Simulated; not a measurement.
# Ta: energy landscapes, part 2 of 2

This session takes Ta and sets out to get the zone-centre phonons, freeze in mode 4 at growing amplitude and trace the energy along mode 6.

DFT PBEsol, scalar-relativistic, plane waves, PAW.

## (8) All points together

The scan, with free energies counted from the undisturbed cell:

```csv
x (Å),ΔE (meV/cell),force along the mode (eV/Å),pressure (GPa)
-0.400,-7.0,0.754,-0.3
-0.200,1.2,-0.241,-0.2
0.000,0.0,0.000,0.1
0.300,-29.2,0.198,-0.5
```

## (9) The scan: freezing in a mode

Mode 6 of the phonon run on this cell, counted from the lowest, is frozen in: each atom moves by x times its row below, so x is the largest displacement.

```
atom      ux      uy      uz
 Ta1   0.577   0.577  -0.577
 Ta2  -0.577  -0.577   0.577
```

## (10) At x = -0.300 Å

Contents of input.yaml:

```yaml
crystal:
  lattice:
    - [0.0, -2.0877952336, -2.0877952336]
    - [-2.0877952336, 0.0, -2.0877952336]
    - [2.0877952336, 2.0877952336, -4.1755904672]
  atoms:
    - { symbol: Ta, position: [0.5207401902, 0.5207401902, 0.4377794295] }
    - { symbol: Ta, position: [-0.0207401902, -0.0207401902, 0.0622205705] }
basis:
  ecutwfc: 420
kpoints:
  mp_grid: { grid: [24, 24, 24] }
hamiltonian:
  xc: pbesol
scf:
  occupations: { method: gaussian, width: 0.15 }
output:
  forces: true
  stress: true
  eigenvalues: true
```

The run is started by

```bash
> dft run input.yaml --threads 2 --pin off --max-ram 5120MiB --backend cpu --events-out ev --progress --plain --runs-dir out
```

Log, shortened:

```text
Warning: RAYON_NUM_THREADS=2 ignored (pool sized by the plan → 2); use --threads N
[...]
Pseudopotentials: kind: paw
Pseudopotential: Ta, paw, valence charge 13, recommended cutoff 420 eV (normal), Ta.paw
Functional definition: PBEsol
[...]
Crystal: 2 atoms, lattice volume = 36.402 Å³
Basis set: ecut = 420 eV, 683 PW (Γ), exchange–correlation on 40×40×72 points (8 copies of the dense FFT grid, shifted against one another)
Bands: 17, of which v1, the nominal top of the filled ones, is band 13 counted from 1 (12 counted from 0)
Symmetry: 12 space group operations
Space group: R-3m (ITA 166), of the structure as read, at distance tolerance 3.3e-5 Å
k-points: 1313 of 13824
[...]
SCF iter   1: F=—  HF=-19610.628396 eV  |F-HF|=—  |Δ(HF+E_count)|=         —  Δρ=1.02e-2  dr2=3.39e-2  ethr=1.77e-3  ⟨swp⟩=5.1  Hψ=107197  notcnv=0
[...]
SCF iter   7: F=-19610.621144 eV  HF=-19610.621144 eV  |F-HF|=2.28e-8  |Δ(HF+E_count)|=   4.99e-7  Δρ=5.43e-6  dr2=2.78e-8  ethr=3.85e-10  ⟨swp⟩=4.1  Hψ=94442  notcnv=0
[...]
SCF converged after 7 iterations
Free energy (F): -19610.621144 eV
[...]
E sigma→0 (E₀):  -19610.605925 eV
Entropy (-TS):   -0.030438 eV (-15.219 meV/atom)
Fermi energy:    18.559977 eV
[...]
--- Forces (eV/Å), atoms counted from 1 ---
  atom   1  Ta     3.37504742     3.37504742    -3.37504742
  atom   2  Ta    -3.37504742    -3.37504742     3.37504742
[...]
--- Stress (GPa, compression-positive) ---
       29.546637      -4.209207       4.209207
       -4.209207      29.546637       4.209207
        4.209207       4.209207      29.546637
  P = ⅓ Tr σ = 29.5466 GPa (295.466 kbar)
--- Band table (eV; the first three rows and the last of 1313) ---
  k-point 0: bands = ["-48.7261", "-48.3190", "-16.2639", "-15.0079", "-15.0079", "-14.4323", "-14.4323", "-14.3042", "10.5533", "13.3808", "17.8660", "17.8660", "18.0564", "18.0564", "18.1135", "22.8395", "22.8395"]
[...]
```

It took 61 s on 2 threads of AMD EPYC, shared host; peak memory 0.93 GiB.

## (11) At x = 0.225 Å

Edit input.yaml of step 10 so:

```diff
@@ -6,4 +6,4 @@
   atoms:
-    - { symbol: Ta, position: [0.5207401902, 0.5207401902, 0.4377794295] }
-    - { symbol: Ta, position: [-0.0207401902, -0.0207401902, 0.0622205705] }
+    - { symbol: Ta, position: [0.4844448574, 0.4844448574, 0.5466654279] }
+    - { symbol: Ta, position: [0.0155551426, 0.0155551426, -0.0466654279] }
 basis:
@@ -20 +20,5 @@
   eigenvalues: true
+  write_density: true
+  write_potential: true
+  elf: true
+  volumetric_format: npy
```

The run is started by

```bash
> dft run input.yaml --threads 2 --pin off --max-ram 5120MiB --backend cpu --events-out ev --progress --plain --runs-dir out
```

Log, shortened:

```text
Warning: RAYON_NUM_THREADS=2 ignored (pool sized by the plan → 2); use --threads N
[...]
[... 3 set-up lines as earlier in the session ...]
[...]
Crystal: 2 atoms, lattice volume = 36.402 Å³
Basis set: ecut = 420 eV, 683 PW (Γ), exchange–correlation on 40×40×72 points (8 copies of the dense FFT grid, shifted against one another)
Bands: 17, of which v1, the nominal top of the filled ones, is band 13 counted from 1 (12 counted from 0)
[... 2 set-up lines as earlier in the session ...]
k-points: 1313 of 13824
[...]
SCF iter   1: F=—  HF=-19611.389938 eV  |F-HF|=—  |Δ(HF+E_count)|=         —  Δρ=7.36e-3  dr2=2.03e-2  ethr=1.77e-3  ⟨swp⟩=5.0  Hψ=102855  notcnv=0
[...]
SCF iter   6: F=-19611.384801 eV  HF=-19611.384801 eV  |F-HF|=2.56e-8  |Δ(HF+E_count)|=   2.74e-7  Δρ=1.14e-5  dr2=4.93e-8  ethr=3.85e-10  ⟨swp⟩=7.1  Hψ=148820  notcnv=0
[...]
SCF converged after 6 iterations
Free energy (F): -19611.384801 eV
[...]
E sigma→0 (E₀):  -19611.368728 eV
Entropy (-TS):   -0.032147 eV (-16.074 meV/atom)
Fermi energy:    18.696425 eV
[...]
--- Forces (eV/Å), atoms counted from 1 ---
  atom   1  Ta    -2.58106060    -2.58106060     2.58106060
  atom   2  Ta     2.58106060     2.58106060    -2.58106060
[...]
--- Stress (GPa, compression-positive) ---
       17.489857      -3.443311       3.443311
       -3.443311      17.489857       3.443311
        3.443311       3.443311      17.489857
  P = ⅓ Tr σ = 17.4899 GPa (174.899 kbar)
--- Band table (eV; the first three rows and the last of 1313) ---
  k-point 0: bands = ["-48.8142", "-48.5584", "-16.1898", "-15.0107", "-15.0107", "-14.6457", "-14.6457", "-14.5657", "10.4630", "13.5466", "18.2376", "18.2376", "18.2824", "18.4297", "18.4297", "21.6159", "22.4677"]
[...]
```

Run time: 74 s. Hardware: 2 threads of AMD EPYC, shared host; peak memory 0.91 GiB.

The maps below are laid out on this run's own conventional cell (a, b, c = 2.953, 2.953, 14.465 Å).

Density in a lattice plane of the grid's cell (edges 2.95 and 14.46 Å, at 0.333 of the third edge), which holds Ta.

Values in e/Å³, 12 rows by 6 columns:
```
0.16 0.15 0.16 0.17 0.18 0.17
0.59 0.27 0.66 3.79 4.13 3.71
0.38 0.36 0.39 0.57 0.83 0.57
0.58 1.16 0.66 0.28 0.25 0.28
0.16 0.17 0.16 0.13 0.13 0.13
0.65 1.20 0.61 0.28 0.25 0.29
0.38 0.36 0.39 0.56 0.80 0.56
0.59 0.27 0.66 3.79 4.09 3.70
0.16 0.15 0.16 0.17 0.19 0.17
0.59 1.09 0.66 0.28 0.23 0.28
0.38 0.48 0.39 0.27 0.24 0.28
0.65 1.12 0.61 0.27 0.23 0.29
```
Columns run along the first of these edges and rows up along the second, over one cell in 6 and 12 even steps from the bottom left corner. Atoms in the plane (fractional): Ta at (0.67, 0.82), Ta at (0.67, 0.35).

ELF in the same plane.

Values, 12 rows by 6 columns:
```
0.34 0.34 0.34 0.28 0.24 0.28
0.25 0.29 0.28 0.71 0.27 0.69
0.33 0.32 0.32 0.27 0.31 0.27
0.25 0.47 0.28 0.28 0.51 0.28
0.34 0.32 0.34 0.41 0.46 0.41
0.28 0.49 0.26 0.27 0.51 0.27
0.33 0.32 0.33 0.26 0.29 0.26
0.26 0.29 0.28 0.71 0.26 0.69
0.34 0.34 0.33 0.28 0.24 0.28
0.25 0.39 0.27 0.27 0.45 0.27
0.33 0.28 0.33 0.47 0.54 0.47
0.28 0.40 0.26 0.27 0.45 0.27
```
Columns run along the first of these edges and rows up along the second, over one cell in 6 and 12 even steps from the bottom left corner. Atoms in the plane (fractional): Ta at (0.67, 0.82), Ta at (0.67, 0.35).

Both are smooth fields of the valence electrons: close to the nuclei they are not physical.

Maxima of ELF outside the ion cores: 0.68 between the atoms, 1.7 Å from Ta.

## (12) x = -0.150 Å

Contents of input.yaml:

```yaml
crystal:
  lattice:
    - [0.0, -2.0877952336, -2.0877952336]
    - [-2.0877952336, 0.0, -2.0877952336]
    - [2.0877952336, 2.0877952336, -4.1755904672]
  atoms:
    - { symbol: Ta, position: [0.5103700951, 0.5103700951, 0.4688897147] }
    - { symbol: Ta, position: [-0.0103700951, -0.0103700951, 0.0311102853] }
basis:
  ecutwfc: 420
kpoints:
  mp_grid: { grid: [24, 24, 24] }
hamiltonian:
  xc: pbesol
scf:
  occupations: { method: gaussian, width: 0.15 }
output:
  forces: true
  stress: true
  eigenvalues: true
```

The run is started by

```bash
> dft run input.yaml --threads 2 --pin off --max-ram 5120MiB --backend cpu --events-out ev --progress --plain --runs-dir out
```

Log, shortened:

```text
Warning: RAYON_NUM_THREADS=2 ignored (pool sized by the plan → 2); use --threads N
[...]
[... 3 set-up lines as earlier in the session ...]
[...]
Crystal: 2 atoms, lattice volume = 36.402 Å³
Basis set: ecut = 420 eV, 683 PW (Γ), exchange–correlation on 40×40×72 points (8 copies of the dense FFT grid, shifted against one another)
Bands: 17, of which v1, the nominal top of the filled ones, is band 13 counted from 1 (12 counted from 0)
[... 2 set-up lines as earlier in the session ...]
k-points: 1313 of 13824
[...]
SCF iter   1: F=—  HF=-19611.974054 eV  |F-HF|=—  |Δ(HF+E_count)|=         —  Δρ=6.82e-3  dr2=3.00e-2  ethr=1.77e-3  ⟨swp⟩=5.1  Hψ=100075  notcnv=0
[...]
SCF iter   6: F=-19611.966334 eV  HF=-19611.966334 eV  |F-HF|=2.34e-9  |Δ(HF+E_count)|=   1.56e-9  Δρ=1.04e-5  dr2=1.38e-8  ethr=3.85e-10  ⟨swp⟩=5.1  Hψ=95833  notcnv=0
[...]
SCF converged after 6 iterations
Free energy (F): -19611.966334 eV
[...]
E sigma→0 (E₀):  -19611.952627 eV
Entropy (-TS):   -0.027414 eV (-13.707 meV/atom)
Fermi energy:    18.716897 eV
[...]
--- Forces (eV/Å), atoms counted from 1 ---
  atom   1  Ta     1.87037469     1.87037469    -1.87037469
  atom   2  Ta    -1.87037469    -1.87037469     1.87037469
[...]
--- Stress (GPa, compression-positive) ---
        8.204148      -1.771150       1.771150
       -1.771150       8.204148       1.771150
        1.771150       1.771150       8.204148
  P = ⅓ Tr σ = 8.2041 GPa (82.041 kbar)
--- Band table (eV; the first three rows and the last of 1313) ---
  k-point 0: bands = ["-48.8438", "-48.6787", "-16.0762", "-14.9890", "-14.9890", "-14.7507", "-14.7507", "-14.7160", "10.4095", "13.7140", "18.5038", "18.5383", "18.5383", "18.7553", "18.7553", "20.5910", "22.2709"]
[...]
```

Wall time 58 s (2 threads of AMD EPYC, shared host); peak memory 0.92 GiB.

## (13) The scan collected

Collected from the runs (energy zero: the undisturbed cell):

```csv
x (Å),ΔE (meV/cell),force along the mode (eV/Å),pressure (GPa)
-0.300,1858.9,11.691,29.5
-0.150,513.7,6.479,8.2
0.000,0.0,0.000,0.1
0.225,1095.3,-8.941,17.5
```

## (14) What came out

This closing draws on all 2 parts.

| quantity | value |
| --- | --- |
| modes | 6 from 0 to 192 cm⁻¹ |
| harmonic wavenumber of the mode (frozen normal mode, step 4) | 36 cm⁻¹ |
| the same from the force at an amplitude of 0.200 Å (frozen normal mode, step 4) | 30i cm⁻¹ |
| harmonic wavenumber of the mode (freezing in a mode, step 9) | 192 cm⁻¹ |
| the same from the force at an amplitude of 0.150 Å (freezing in a mode, step 9) | 180 cm⁻¹ |

Normal modes: no mode of this cell is imaginary beyond 10 cm⁻¹; other wave vectors were not probed. Frozen normal mode, step 4: the force at the smallest amplitude gives 30i cm⁻¹ against 36 cm⁻¹ from the phonon run; the difference shows that the curve is already anharmonic at that amplitude. The energy drops below the reference, by 29.2 meV/cell at x = 0.300. Freezing in a mode, step 9: the force at the smallest amplitude gives 180 cm⁻¹ against 192 cm⁻¹ from the phonon run, so the curve is close to a parabola there. No sampled point lies below the undisturbed cell. The runs treat Ta without spin-orbit coupling.
